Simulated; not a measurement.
# AlBr2H2N: one molecule under many settings, part 2 of 2

Gaussian basis; the settings change from run to run. The steps go on from the part before.

## Step 7: rPW86-PBE/def2-TZVPP

Options: multiplicity 3, high accuracy, the search for lower states set to full.

Contents of in.yaml:

```yaml
crystal:
  periodic: [false, false, false]
  atoms:
    - {symbol: N, position_ang: [-0.146816, 1.033588, -0.042115]}
    - {symbol: Al, position_ang: [0.107771, -0.694466, 0.014892]}
    - {symbol: Br, position_ang: [1.634367, -1.550916, 1.413831]}
    - {symbol: Br, position_ang: [-1.094015, -2.042725, -1.311358]}
    - {symbol: H, position_ang: [0.353723, 1.700391, 0.521926]}
    - {symbol: H, position_ang: [-0.812831, 1.490029, -0.643277]}
basis:
  gaussian: {orbitals: def2-TZVPP}
magnetization: {spin_polarized: true, initial_magnetization: 2}
hamiltonian: {xc: {name: rPW86-PBE}}
accuracy: high
scf: {lower_state_search: full}
output: {forces: true}
```

Command:

```
$ dft run in.yaml --threads 4 --pin off --events-out ev --progress --plain --max-ram 10444MiB
```

The log of the run:

```text
Functional definition: rPW86-PBE
  name "rPW86-PBE"
  cite "Murray, Lee & Langreth, J. Chem. Theory Comput. 5, 2754 (2009) doi:10.1021/ct900365q"
  cite "Perdew, Burke & Ernzerhof, Phys. Rev. Lett. 77, 3865 (1996) doi:10.1103/PhysRevLett.77.3865"
  parent pbe
  exchange = rpw86_x
  correlation = pbe_c
3051 factors; integrals over basis functions are off by at most 7.8e-8 eV
mean field evaluation 1: about -148254.2341 eV, gradient 6.0e1 eV
mean field evaluation 2: about -148254.2350 eV, gradient 6.0e1 eV
mean field evaluation 4: about -148262.9416 eV, gradient 2.6e1 eV
mean field evaluation 8: about -148267.5084 eV, gradient 1.3e1 eV
mean field evaluation 16: about -148268.5521 eV, gradient 4.9e0 eV
mean field evaluation 32: about -148268.8066 eV, gradient 5.5e-3 eV
mean field evaluation 64: about -148268.8064 eV, gradient 1.2e-1 eV
mean field evaluation 96: about -148267.4783 eV, gradient 6.3e0 eV
mean field evaluation 128: about -148268.2918 eV, gradient 1.8e-1 eV
mean field evaluation 160: about -148259.8749 eV, gradient 3.4e1 eV
mean field evaluation 192: about -148263.2885 eV, gradient 5.2e0 eV
mean field evaluation 224: about -148267.4153 eV, gradient 8.0e0 eV
mean field evaluation 256: about -148268.3343 eV, gradient 4.5e0 eV
mean field evaluation 288: about -148267.9042 eV, gradient 5.6e0 eV
mean field evaluation 320: about -148265.8326 eV, gradient 2.3e1 eV
mean field evaluation 352: about -148268.7941 eV, gradient 4.3e-1 eV
mean field evaluation 384: about -148267.9308 eV, gradient 8.9e0 eV
mean field -148268.80655678 eV, -5448.7781407549 hartree, gradient 2.4e-8 eV, S^2 2.002988; 23 other end points of the search recorded, 0 dependent functions left out
the calculation of the forces begins
reference -148268.80656889 eV, -5448.7781412000 hartree; 47, 45 occupied and 150, 152 virtual orbitals, 3051 factors
Total energy: -148268.80656889 eV, -5448.7781412000 hartree
Atom 0 at    -0.146816     1.033588    -0.042115 Å, force    -0.294901     2.001820    -0.066135 eV/Å
Atom 1 at     0.107771    -0.694466     0.014892 Å, force     0.193269    -1.312758     0.043535 eV/Å
Atom 2 at     1.634367    -1.550916     1.413831 Å, force     1.582628    -0.777011     1.379893 eV/Å
Atom 3 at    -1.094015    -2.042725    -1.311358 Å, force    -1.278416    -1.287258    -1.311922 eV/Å
Atom 4 at     0.353723     1.700391     0.521926 Å, force     0.315820     0.769206     0.587921 eV/Å
Atom 5 at    -0.812831     1.490029    -0.643277 Å, force    -0.518400     0.606000    -0.633292 eV/Å
Dipole moment:    -0.095652     0.649415    -0.021447 e Å
```

It took 5.7 min on 4 threads of Arm Neoverse N1, shared host; peak memory 1.3 GiB.

Largest force 2.239 eV/Å, dipole 3.15 D, ⟨S²⟩ 2.003.

## Step 8: RPBE/ANO-RCC-VTZP

This run has charge -1, multiplicity 2, D3(BJ) with three-body dispersion, relativity set to none.

Changes to in.yaml since step 7:

```diff
@@ -10,7 +10,5 @@
 basis:
-  gaussian: {orbitals: def2-TZVPP}
-magnetization: {spin_polarized: true, initial_magnetization: 2}
-hamiltonian: {xc: {name: rPW86-PBE}}
-accuracy: high
-scf: {lower_state_search: full}
-output: {forces: true}
+  gaussian: {orbitals: ANO-RCC-VTZP}
+total_charge: -1
+magnetization: {spin_polarized: true, initial_magnetization: 1}
+hamiltonian: {xc: {name: RPBE}, dispersion: d3bjatm, pseudopotentials: {relativity: none}}
```

The command is unchanged.

The log of the run:

```text
Functional definition: RPBE
  name "RPBE"
  cite "Hammer, Hansen & Nørskov, Phys. Rev. B 59, 7413 (1999) doi:10.1103/PhysRevB.59.7413"
  cite "Perdew, Burke & Ernzerhof, Phys. Rev. Lett. 77, 3865 (1996) doi:10.1103/PhysRevLett.77.3865"
  parameter kappa = 0.804
  parameter beta = 0.06672455060314922
  exchange = rpbe_x(kappa = kappa, mu = beta*pi^2/3)
  correlation = pbe_c(beta = beta)
1542 factors; their error is unknown
mean field evaluation 1: about -147017.1750 eV, gradient 4.2e1 eV
mean field evaluation 2: about -146956.9647 eV, gradient 9.8e1 eV
mean field evaluation 4: about -147023.5360 eV, gradient 8.6e0 eV
mean field evaluation 8: about -147024.1689 eV, gradient 1.0e-1 eV
mean field evaluation 16: about -147024.1105 eV, gradient 6.1e-4 eV
mean field evaluation 32: about -147023.4445 eV, gradient 4.8e0 eV
mean field -147024.11046265 eV, -5403.0364029809 hartree, gradient 1.8e-5 eV, S^2 0.752795; 6 other end points of the search recorded, 0 dependent functions left out
reference -147024.11051483 eV, -5403.0364048987 hartree; 47, 46 occupied and 131, 132 virtual orbitals, 1542 factors
WARN: the results are in doubt because the basis set is contracted for relativity, which is off
Total energy: -147025.27272949 eV, -5403.0791154997 hartree
In doubt: the basis set is contracted for relativity, which is off
```

Wall time 18 s (4 threads of Arm Neoverse N1, shared host); peak memory 0.51 GiB.

⟨S²⟩ 0.753. The log holds a warning on this run.

## Step 9: B3LYP5/ANO-RCC-VTZP

This run has unrestricted orbitals, finite nuclei.

Changes to in.yaml since step 8:

```diff
@@ -10,5 +10,5 @@
 basis:
-  gaussian: {orbitals: ANO-RCC-VTZP}
-total_charge: -1
-magnetization: {spin_polarized: true, initial_magnetization: 1}
-hamiltonian: {xc: {name: RPBE}, dispersion: d3bjatm, pseudopotentials: {relativity: none}}
+  gaussian: {orbitals: ANO-RCC-VTZP, nuclear_model: gaussian}
+magnetization: {spin_polarized: true, initial_magnetization: 0}
+hamiltonian: {xc: {name: B3LYP5}}
+output: {forces: true}
```

Same command.

The log of the run:

```text
Functional definition: B3LYP5
  name "B3LYP5"
  cite "Stephens, Devlin, Chabalowski & Frisch, J. Phys. Chem. 98, 11623 (1994) doi:10.1021/j100096a001"
  cite "Becke, Phys. Rev. A 38, 3098 (1988) doi:10.1103/PhysRevA.38.3098"
  cite "Lee, Yang & Parr, Phys. Rev. B 37, 785 (1988) doi:10.1103/PhysRevB.37.785"
  cite "Vosko, Wilk & Nusair, Can. J. Phys. 58, 1200 (1980) doi:10.1139/p80-159"
  parameter a0 = 0.2
  parameter ax = 0.72
  parameter ac = 0.81
  exchange = (1 - a0 - ax)*slater_x + ax*b88_x + a0*exact_x
  correlation = (1 - ac)*vwn5_c + ac*lyp_c
1203 factors; integrals over basis functions are off by at most 8.5e-4 eV
mean field evaluation 1: about -149962.4878 eV, gradient 4.8e1 eV
mean field evaluation 2: about -149935.3011 eV, gradient 8.1e1 eV
mean field evaluation 4: about -149971.1231 eV, gradient 5.0e0 eV
mean field evaluation 8: about -149971.2713 eV, gradient 1.5e-1 eV
mean field evaluation 16: about -149971.2714 eV, gradient 4.2e-5 eV
mean field -149971.27141355 eV, -5511.3425702691 hartree, gradient 4.2e-5 eV, S^2 0.000000; 0 other end points of the search recorded, 0 dependent functions left out
the calculation of the forces begins
reference -149971.27168272 eV, -5511.3425801610 hartree; 46, 46 occupied and 132, 132 virtual orbitals, 1203 factors
Total energy: -149971.27168272 eV, -5511.3425801610 hartree
Relativity: scalar
Atom 0 at    -0.146816     1.033588    -0.042115 Å, force    -0.024223     0.164151    -0.005484 eV/Å
Atom 1 at     0.107771    -0.694466     0.014892 Å, force     0.018073    -0.122304     0.004048 eV/Å
Atom 2 at     1.634367    -1.550916     1.413831 Å, force     0.101954    -0.050773     0.094161 eV/Å
Atom 3 at    -1.094015    -2.042725    -1.311358 Å, force    -0.082128    -0.083976    -0.089709 eV/Å
Atom 4 at     0.353723     1.700391     0.521926 Å, force    -0.000047     0.047640     0.005270 eV/Å
Atom 5 at    -0.812831     1.490029    -0.643277 Å, force    -0.013628     0.045261    -0.008285 eV/Å
Dipole moment:    -0.065320     0.443418    -0.014628 e Å
```

Run time: 27 s. Hardware: 4 threads of Arm Neoverse N1, shared host; peak memory 0.78 GiB.

Largest force 0.166 eV/Å, dipole 2.15 D, ⟨S²⟩ 0.000.

## Step 10: B97M-V/6-31G*

Options: the search for lower states set to off.

Changes to in.yaml since step 9:

```diff
@@ -10,5 +10,4 @@
 basis:
-  gaussian: {orbitals: ANO-RCC-VTZP, nuclear_model: gaussian}
-magnetization: {spin_polarized: true, initial_magnetization: 0}
-hamiltonian: {xc: {name: B3LYP5}}
-output: {forces: true}
+  gaussian: {orbitals: "6-31G*"}
+hamiltonian: {xc: {name: B97M-V}}
+scf: {lower_state_search: off}
```

Same command.

The log of the run:

```text
Functional definition: B97M-V
  name "B97M-V"
  cite "Mardirossian & Head-Gordon, J. Chem. Phys. 142, 074111 (2015) doi:10.1063/1.4907719"
  cite "Becke, J. Chem. Phys. 107, 8554 (1997) doi:10.1063/1.475007"
  cite "Vydrov & Van Voorhis, J. Chem. Phys. 133, 244103 (2010) doi:10.1063/1.3521275"
  # Of w^i u^j: cxij and so on, Table III.
  parameter cx00 = 1.000
  parameter cx01 = 1.308
  parameter cx02 = 1.901
  parameter cx10 = 0.416
  parameter cx11 = 3.070
  parameter css00 = 1.000
  parameter css02 = -1.855
  parameter css10 = -5.668
  parameter css32 = -20.497
  parameter css42 = -20.364
  parameter cos00 = 1.000
  parameter cos01 = 1.573
  parameter cos03 = -6.298
  parameter cos10 = 2.535
  parameter cos32 = -6.427
  parameter b = 6.0
  parameter c = 0.01
  gx(w, u) = cx00 + cx01*u + cx02*u^2 + (cx10 + cx11*u)*w
  gss(w, u) = css00 + css02*u^2 + css10*w + (css32*w^3 + css42*w^4)*u^2
  gos(w, u) = cos00 + cos01*u + cos03*u^3 + cos10*w + cos32*w^3*u^2
  exchange = spin_sum(e_x_unif_s*gx(b97_w, b97_u_x))
  correlation = spin_sum(e_c_pw_mod_same_spin*gss(b97_w, b97_u_same))
      + integral(e_c_pw_mod_opposite_spin*gos(b97_w_opposite, b97_u_opposite)) + vv10(b, c)
these checks for a lower state are left out or cut short: stability, starts, cluster_reference, orbital_swaps, neighbouring_geometries, increment
1180 factors; their error is unknown
mean field evaluation 1: about -148165.5900 eV, gradient 5.8e1 eV
mean field evaluation 2: about -148136.3432 eV, gradient 1.1e2 eV
mean field evaluation 4: about -148172.4893 eV, gradient 7.8e0 eV
mean field evaluation 8: about -148172.5947 eV, gradient 1.8e-1 eV
mean field evaluation 16: about -148172.5663 eV, gradient 1.4e-5 eV
mean field -148172.56627755 eV, -5445.2413757272 hartree, gradient 1.3e-6 eV, S^2 0.000000; 0 other end points of the search recorded, 0 dependent functions left out
reference -148172.56633155 eV, -5445.2413777118 hartree; 46, 46 occupied and 62, 62 virtual orbitals, 1180 factors
Total energy: -148172.56633155 eV, -5445.2413777118 hartree
Checks for a lower state left out: stability, starts, cluster_reference, orbital_swaps, neighbouring_geometries, increment
```

Run time: 3.9 s. Hardware: 4 threads of Arm Neoverse N1, shared host.

## Step 11: All runs side by side

```csv
level,charge,multiplicity,geometry,functions,energy (eV),time
SVWN5/def2-SVPD,0,3,relaxed,142,-147958.282,38 s
RPBE/def2-mTZVP,0,1,shaken,119,-148205.877,1.6 s
B3LYP/def2-mTZVPP,0,1,relaxed,128,-148220.039,3.5 s
wB97M-V/6-31G,0,1,relaxed,84,-148186.403,7.5 s
rPW86-PBE/STO-3G,0,1,relaxed,52,-146637.984,0.95 s
rPW86-PBE/def2-TZVPP,0,3,relaxed,197,-148268.807,5.7 min
RPBE/ANO-RCC-VTZP,-1,2,relaxed,178,-147025.273,18 s
B3LYP5/ANO-RCC-VTZP,0,1,relaxed,178,-149971.272,27 s
B97M-V/6-31G*,0,1,relaxed,108,-148172.566,3.9 s
```

## Step 12: Results

What follows sums up all 2 parts.

| quantity | value |
| --- | --- |
| runs | 9 |
| quickest | rPW86-PBE/STO-3G, 0.95 s |
| slowest | rPW86-PBE/def2-TZVPP, 5.7 min |
| spread of total energies, same state and geometry | 3333.3 eV |
| dipole, same state and geometry | 2.15 to 2.43 D |

What this shows: Run time spans a factor of 360, from rPW86-PBE/STO-3G to rPW86-PBE/def2-TZVPP. The jobs differ in tasks and options as well as level. Total energies at one charge and spin differ by 3333 eV between levels, so only differences within one level mean anything. At the PBE0-D4/def2-TZVP geometry and in the same state, runs without warnings or point charges leave forces up to 0.21 eV/Å (B3LYP/def2-mTZVPP).
